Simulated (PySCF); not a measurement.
**A diatomic session: PbO**

One job finds the state of PbO, follows it along the bond with each method and fits the curves.

Program: PySCF 2.14.0. Level of theory: Pb cc-pVDZ-PP with ECP60, O cc-pVDZ, scalar-relativistic core potentials. These are calculated values, not measurements.

**What was measured.**

Huber and Herzberg, Constants of Diatomic Molecules, 1979 reports, for the gas: bond length Re 1.92181 Å; harmonic wavenumber ωe 721 cm⁻¹.

How close the calculation comes is told below.

## Step 1: Input

Settings of the job:

```json
{
  "atoms": "Pb, O",
  "charge": "0",
  "basis": "Pb cc-pVDZ-PP with ECP60, O cc-pVDZ",
  "Hamiltonian": "scalar-relativistic core potentials",
  "basis functions": "37",
  "electrons treated": "30",
  "masses in u": "207.9766, 15.9949",
  "levels": "PBE0, PBE, r²SCAN, B97-3, MN15, M06, HSE06, HF, MP2, SCS-MP2, CCSD, CCSD(T)",
  "grid": "80 radial by 434 angular points",
  "occupations": "held fixed by the projection of orbital angular momentum",
  "dissociation limit": "Pb + O, each in its ground configuration",
  "starting distance in angstrom": "1.995",
  "values of 2S to try": "0, 2, 4"
}
```

The run is started by

```
$ OMP_NUM_THREADS=1 python dia.py task.json out
```

The job searches for the state first and then visits each distance with every level. Its results follow level by level.

## Step 2: Which determinant to follow

Unrestricted PBE0 solutions at 1.995 Å, counted from the lowest. The search isn't exhaustive.

| 2Ms+1 | unpaired | term | E (eV) | ⟨S²⟩ | ⟨Lz²⟩ | μ (D) |
| --- | --- | --- | --- | --- | --- | --- |
| 1 | none | ¹Σ⁺ | 0.00 | 0.00 | 0.00 | -4.54 |
| 3 | π ↑↑ | not assigned | 1.91 | 2.01 | 2.01 | -2.09 |
| 3 | π ↑↑ | not assigned | 2.18 | 2.00 | 2.00 | -2.19 |
| 1 | π ↑↓ | not assigned | 2.25 | 1.01 | 2.01 | -2.24 |
| 3 | σ ↑, π ↑ | ³Π | 2.43 | 2.01 | 1.01 | -3.33 |
| 1 | σ ↓, π ↑ | not assigned | 2.58 | 1.02 | 1.00 | -3.32 |
| 3 | σ ↑, π ↑ | ³Π | 4.81 | 2.01 | 1.02 | -1.58 |
| 3 | σ ↑↑ | ³Σ⁺ | 4.92 | 2.01 | 0.00 | -2.37 |
| 1 | σ ↓, π ↑ | not assigned | 5.00 | 1.01 | 1.02 | -1.61 |
| 5 | σ ↑, π ↑↑↑ | ⁵Π | 5.42 | 6.01 | 1.00 | -0.04 |

10 of 14 solutions are listed, lowest first.

A term symbol stands only where ⟨S²⟩ and ⟨Lz²⟩ are near those of a pure state. A positive dipole means Pb(−)O(+).

Followed over a short scan are these candidates:

| 2Ms+1 | unpaired | R at minimum (Å) | energy at minimum (eV) |
| --- | --- | --- | --- |
| 1 | none | 1.93 | 0.00 |
| 3 | π ↑↑ | not bracketed | ≤ 1.68 |
| 5 | σ ↑, π ↑↑↑ | not bracketed | ≤ 4.86 |

The search made 17 SCF attempts at the starting distance; with the short scans it took 6.7 s of wall time (1 thread of Intel Xeon 6975P-C (Granite Rapids), shared host).

## Step 3: PBE0 along the bond

State followed: ¹Σ⁺ (singlet), closed shell. The scan is laid around 1.934 Å.

Output of the SCF at 1.934 Å:

```text
******** <class 'pyscf.dft.uks_symm.SymAdaptedUKS'> ********
method = SymAdaptedUKS
initial guess = minao
damping factor = 0
level_shift factor = 0
DIIS = <class 'pyscf.scf.diis.CDIIS'>
diis_start_cycle = 1
diis_space = 10
diis_damp = 0
SCF conv_tol = 1e-09
SCF conv_tol_grad = None
SCF max_cycles = 60
direct_scf = False
max_memory 909 MB (current use 251 MB)
number electrons alpha = 15  beta = 15
XC library pyscf.dft.libxc version 7.0.0
    S. Lehtola, C. Steigemann, M. J.T. Oliveira, and M. A.L. Marques.,  SoftwareX 7, 1–5 (2018)
XC functionals = PBE0
    C. Adamo and V. Barone.,  J. Chem. Phys. 110, 6158 (1999)
    M. Ernzerhof and G. E. Scuseria.,  J. Chem. Phys. 110, 5029 (1999)
small_rho_cutoff = 0
Overwritten attributes  get_j get_jk get_hcore get_occ get_k  of <class 'pyscf.dft.uks_symm.SymAdaptedUKS'>
<class 'pyscf.dft.uks_symm.SymAdaptedUKS'> does not have attributes  refdm
Set gradient conv threshold to 3.16228e-05
init E= -268.005658459732
cycle= 1 E= -267.981706872407  delta_E= 0.024  |g|= 0.0273  |ddm|= 0.11
cycle= 2 E= -267.976353035268  delta_E= 0.00535  |g|= 0.11  |ddm|= 0.147
cycle= 3 E= -267.982150255143  delta_E= -0.0058  |g|= 0.00666  |ddm|= 0.12
cycle= 4 E= -267.982177645238  delta_E= -2.74e-05  |g|= 0.000969  |ddm|= 0.012
cycle= 5 E= -267.982178125046  delta_E= -4.8e-07  |g|= 0.000105  |ddm|= 0.0022
cycle= 6 E= -267.982178132208  delta_E= -7.16e-09  |g|= 2.36e-05  |ddm|= 0.000306
cycle= 7 E= -267.982178132555  delta_E= -3.47e-10  |g|= 1.05e-05  |ddm|= 6.55e-05
Extra cycle  E= -267.98217813161  delta_E= 9.45e-10  |g|= 4.63e-05  |ddm|= 6.58e-05
converged SCF energy = -267.98217813161  <S^2> = -1.2434498e-14  2S+1 = 1
```

The curve and what changes along it:

| R (Å) | E (eV) | μ (D) | Mulliken charge of Pb (e) | Mayer bond order | ⟨S²⟩ | HOMO (eV) | LUMO (eV) |
| --- | --- | --- | --- | --- | --- | --- | --- |
| 1.6632 | 1.8501 | -2.88 | 0.64 | 2.09 | 0.00 | -6.97 | -1.45 |
| 1.7406 | 0.8183 | -3.35 | 0.62 | 2.11 | 0.00 | -7.09 | -1.61 |
| 1.8180 | 0.2535 | -3.76 | 0.60 | 2.13 | 0.00 | -7.15 | -1.78 |
| 1.8760 | 0.0548 | -4.04 | 0.59 | 2.14 | 0.00 | -7.16 | -1.90 |
| 1.9340 | 0.0000 | -4.29 | 0.58 | 2.16 | 0.00 | -7.15 | -2.02 |
| 1.9920 | 0.0554 | -4.53 | 0.57 | 2.17 | 0.00 | -6.99 | -2.14 |
| 2.0694 | 0.2553 | -4.82 | 0.55 | 2.19 | 0.00 | -6.76 | -2.29 |
| 2.1661 | 0.6411 | -5.14 | 0.54 | 2.21 | 0.00 | -6.51 | -2.47 |
| 2.2821 | 1.2174 | -5.48 | 0.52 | 2.23 | 0.00 | -6.27 | -2.68 |
| 2.4368 | 2.0599 | -5.87 | 0.50 | 2.25 | 0.00 | -6.01 | -2.92 |

Constants from the curve: Re = 1.931 Å, ωe = 777 cm⁻¹, ωexe = 2.57 cm⁻¹, αe = 0.00145 cm⁻¹, Be = 0.3043 cm⁻¹, De = 4.27 eV, μ = -4.28 D.

Orbitals nearest the gap at 1.934 Å:

| spin | orbital | ε (eV) | filled | made of |
| --- | --- | --- | --- | --- |
| both | δ | -23.79 | yes | Pb d 100 % |
| both | π | -23.55 | yes | Pb d 100 % |
| both | π | -23.55 | yes | Pb d 100 % |
| both | σ | -21.94 | yes | Pb d 53 %, O s 41 % |
| both | σ | -13.09 | yes | Pb s 80 %, O p 11 % |
| both | π | -7.18 | yes | O p 77 %, Pb p 21 % |
| both | π | -7.18 | yes | O p 77 %, Pb p 21 % |
| both | σ | -7.15 | yes | O p 63 %, Pb p 24 %, Pb s 10 % |
| both | π | -2.02 | no | Pb p 79 %, O p 19 % |
| both | π | -2.02 | no | Pb p 79 %, O p 19 % |
| both | σ | 0.86 | no | Pb p 80 %, O p 11 % |

Polarisability there: 43.3 bohr³ along the bond, 26.3 across it. Without diffuse functions these come out too small, above all across the bond.

## Step 4: Orbitals, density and potential

Orbitals, density, ELF and potential are computed afterwards from the orbital file.

Frontier orbitals at PBE0, with the share of their density that lies nearest to each atom:

| orbital | energy (eV) | lies on |
| --- | --- | --- |
| HOMO-1 | -7.18 | O2 84 %; Pb1 16 % |
| HOMO | -7.15 | O2 66 %; Pb1 34 % |
| LUMO | -2.02 | Pb1 76 %; O2 24 % |

ELF in a plane through or near 2 of the atoms.

Ten even steps from '0' (0.00) to '9' (0.88):
```
0000000000000000000000000000
0000001112111100000000000000
0000123333322111000000000000
0012355544332222221000000000
0023566554333222332100000000
0146776644333334454421000000
0378886544433246677643100000
1699975456654247899876300000
2799975478787248878987410000
3899975582078349665998510000
3899975582078349765998510000
2799975478787248979987410000
1699975456654247899876300000
0378886544433246677643100000
0146776644333334454421000000
0023566554333222332100000000
0012355544332222221000000000
0000123333222111000000000000
0000001112111100000000000000
0000000000000000000000000000
```
The map spans 7.1 Å across and 5.2 Å up, centred on the molecule. Atoms in the plane (x, y in Å): Pb1 (-1.0, 0.0), O2 (1.0, 0.0).

On the surface of density 0.002 e/bohr³ the electrostatic potential runs, from the 1st to the 99th percentile, from -2.46 V near O2 to 1.82 V near Pb1.

Core electrons inside the core potentials are missing from the density.

## Step 5: Other states along the same grid

State 2: triplet, unpaired electrons π ↑↑, an excited solution.

The SCF at the reference distance, 1.934 Å, printed:

```text
[... 13 set-up lines left out, the same as in an earlier log ...]
max_memory 909 MB (current use 293 MB)
number electrons alpha = 16  beta = 14
[... 7 set-up lines left out, the same as in an earlier log ...]
init E= -267.916773971544
cycle= 1 E= -267.899097649369  delta_E= 0.0177  |g|= 0.00995  |ddm|= 0.0996
cycle= 2 E= -267.899119109206  delta_E= -2.15e-05  |g|= 0.0103  |ddm|= 0.0477
cycle= 3 E= -267.89917360028  delta_E= -5.45e-05  |g|= 0.00443  |ddm|= 0.025
cycle= 4 E= -267.899181821442  delta_E= -8.22e-06  |g|= 0.000231  |ddm|= 0.00689
cycle= 5 E= -267.899181856163  delta_E= -3.47e-08  |g|= 5.85e-05  |ddm|= 0.000778
cycle= 6 E= -267.899181859138  delta_E= -2.98e-09  |g|= 1.64e-05  |ddm|= 0.000179
cycle= 7 E= -267.899181859812  delta_E= -6.74e-10  |g|= 5.19e-06  |ddm|= 9.72e-05
Extra cycle  E= -267.899181859839  delta_E= -2.68e-11  |g|= 6.21e-06  |ddm|= 2.2e-05
converged SCF energy = -267.899181859839  <S^2> = 2.0055548  2S+1 = 3.0037009
```

Re = 2.168 Å, ωe = 518 cm⁻¹; the determinant mixes terms (⟨S²⟩ = 2.01, ⟨Lz²⟩ = 2.01), so these belong to no real state. Its minimum lies 1.69 eV above that of the lowest state.

State 3: ⁵Π (quintet), unpaired electrons σ ↑, π ↑↑↑, an excited solution.

Output of the SCF at 1.934 Å:

```text
[... 13 set-up lines left out, the same as in an earlier log ...]
max_memory 909 MB (current use 264 MB)
number electrons alpha = 17  beta = 13
[... 7 set-up lines left out, the same as in an earlier log ...]
init E= -267.78199862917
cycle= 1 E= -267.766703200919  delta_E= 0.0153  |g|= 0.0159  |ddm|= 0.0906
cycle= 2 E= -267.766708735185  delta_E= -5.53e-06  |g|= 0.0162  |ddm|= 0.0569
cycle= 3 E= -267.766834392809  delta_E= -0.000126  |g|= 0.00478  |ddm|= 0.0332
cycle= 4 E= -267.766848941109  delta_E= -1.45e-05  |g|= 0.0011  |ddm|= 0.0123
cycle= 5 E= -267.766851161786  delta_E= -2.22e-06  |g|= 9.05e-05  |ddm|= 0.00802
cycle= 6 E= -267.766851174369  delta_E= -1.26e-08  |g|= 1.49e-05  |ddm|= 0.000653
cycle= 7 E= -267.766851174505  delta_E= -1.36e-10  |g|= 6.6e-06  |ddm|= 5.45e-05
Extra cycle  E= -267.766851174498  delta_E= 7.11e-12  |g|= 8.29e-06  |ddm|= 3.55e-05
converged SCF energy = -267.766851174498  <S^2> = 6.0098404  2S+1 = 5.0039346
```

No constants are quoted: no minimum is bracketed among the points kept.

Energy (eV) from the lowest point of the lowest state:

| R (Å) | lowest | state 2 | state 3 |
| --- | --- | --- | --- |
| 1.663 | 1.850 | 5.912 | 9.516 |
| 1.741 | 0.818 | 4.329 | 8.004 |
| 1.818 | 0.253 | 3.238 | 6.923 |
| 1.876 | 0.055 | 2.667 | 6.324 |
| 1.934 | 0.000 | 2.258 | 5.859 |
| 1.992 | 0.055 | 1.981 | 5.500 |
| 2.069 | 0.255 | 1.767 | 5.144 |
| 2.166 | 0.641 | 1.685 | 4.839 |
| 2.282 | 1.217 | 1.767 | 4.606 |
| 2.437 | 2.060 | 2.049 | 4.428 |

## Step 6: PBE (GGA)

Output of the SCF at 1.934 Å:

```text
[... 17 set-up lines left out, the same as in an earlier log ...]
XC functionals = PBE
    J. P. Perdew, K. Burke, and M. Ernzerhof.,  Phys. Rev. Lett. 77, 3865 (1996)
    J. P. Perdew, K. Burke, and M. Ernzerhof.,  Phys. Rev. Lett. 78, 1396 (1997)
    J. P. Perdew, K. Burke, and M. Ernzerhof.,  Phys. Rev. Lett. 77, 3865 (1996)
    J. P. Perdew, K. Burke, and M. Ernzerhof.,  Phys. Rev. Lett. 78, 1396 (1997)
[... 2 set-up lines left out, the same as in an earlier log ...]
init E= -268.031642794992
cycle= 1 E= -268.011029800045  delta_E= 0.0206  |g|= 0.215  |ddm|= 0.327
cycle= 2 E= -267.614835037055  delta_E= 0.396  |g|= 0.898  |ddm|= 1.41
cycle= 3 E= -268.029863525986  delta_E= -0.415  |g|= 0.0836  |ddm|= 1.09
cycle= 4 E= -268.033401133184  delta_E= -0.00354  |g|= 0.0374  |ddm|= 0.162
cycle= 5 E= -268.03408297352  delta_E= -0.000682  |g|= 0.00873  |ddm|= 0.0364
cycle= 6 E= -268.034119322147  delta_E= -3.63e-05  |g|= 0.00162  |ddm|= 0.00767
cycle= 7 E= -268.034120518682  delta_E= -1.2e-06  |g|= 0.000339  |ddm|= 0.00148
cycle= 8 E= -268.034120573743  delta_E= -5.51e-08  |g|= 7.59e-06  |ddm|= 0.000342
cycle= 9 E= -268.034120573764  delta_E= -2.11e-11  |g|= 1.46e-06  |ddm|= 1.32e-05
Extra cycle  E= -268.034120573714  delta_E= 5e-11  |g|= 1.04e-05  |ddm|= 1.25e-05
converged SCF energy = -268.034120573714  <S^2> = -1.0658141e-14  2S+1 = 1
```

Re = 1.967 Å, ωe = 715 cm⁻¹, ωexe = 2.65 cm⁻¹, αe = 0.00153 cm⁻¹, Be = 0.2934 cm⁻¹, De = 5.30 eV, μ = -3.82 D. 8.6 s of CPU time for 12 points, integrals apart.

## Step 7: r²SCAN

The SCF at the reference distance, 1.934 Å, printed:

```text
[... 13 set-up lines left out, the same as in an earlier log ...]
max_memory 909 MB (current use 265 MB)
[... 3 set-up lines left out, the same as in an earlier log ...]
XC functionals = R2SCAN
    J. W. Furness, A. D. Kaplan, J. Ning, J. P. Perdew, and J. Sun.,  J. Phys. Chem. Lett. 11, 8208-8215 (2020)
    J. W. Furness, A. D. Kaplan, J. Ning, J. P. Perdew, and J. Sun.,  J. Phys. Chem. Lett. 11, 9248-9248 (2020)
    J. W. Furness, A. D. Kaplan, J. Ning, J. P. Perdew, and J. Sun.,  J. Phys. Chem. Lett. 11, 8208-8215 (2020)
    J. W. Furness, A. D. Kaplan, J. Ning, J. P. Perdew, and J. Sun.,  J. Phys. Chem. Lett. 11, 9248-9248 (2020)
[... 2 set-up lines left out, the same as in an earlier log ...]
init E= -268.123469215704
cycle= 1 E= -268.121859532943  delta_E= 0.00161  |g|= 0.0659  |ddm|= 0.195
cycle= 2 E= -268.057564467504  delta_E= 0.0643  |g|= 0.363  |ddm|= 0.542
cycle= 3 E= -268.124005407522  delta_E= -0.0664  |g|= 0.0183  |ddm|= 0.433
cycle= 4 E= -268.124201185906  delta_E= -0.000196  |g|= 0.00365  |ddm|= 0.0329
cycle= 5 E= -268.124207917264  delta_E= -6.73e-06  |g|= 0.000869  |ddm|= 0.00378
cycle= 6 E= -268.12420829269  delta_E= -3.75e-07  |g|= 0.000117  |ddm|= 0.00101
cycle= 7 E= -268.124208299349  delta_E= -6.66e-09  |g|= 1.72e-05  |ddm|= 0.000112
cycle= 8 E= -268.124208299491  delta_E= -1.43e-10  |g|= 2.2e-06  |ddm|= 2.67e-05
Extra cycle  E= -268.124208299396  delta_E= 9.48e-11  |g|= 1.42e-05  |ddm|= 1.95e-05
converged SCF energy = -268.124208299396  <S^2> = -1.0658141e-14  2S+1 = 1
```

Re = 1.946 Å, ωe = 753 cm⁻¹, ωexe = 2.66 cm⁻¹, αe = 0.00149 cm⁻¹, Be = 0.2998 cm⁻¹, De = 4.64 eV, μ = -4.08 D.

[end of part 1 of 2]
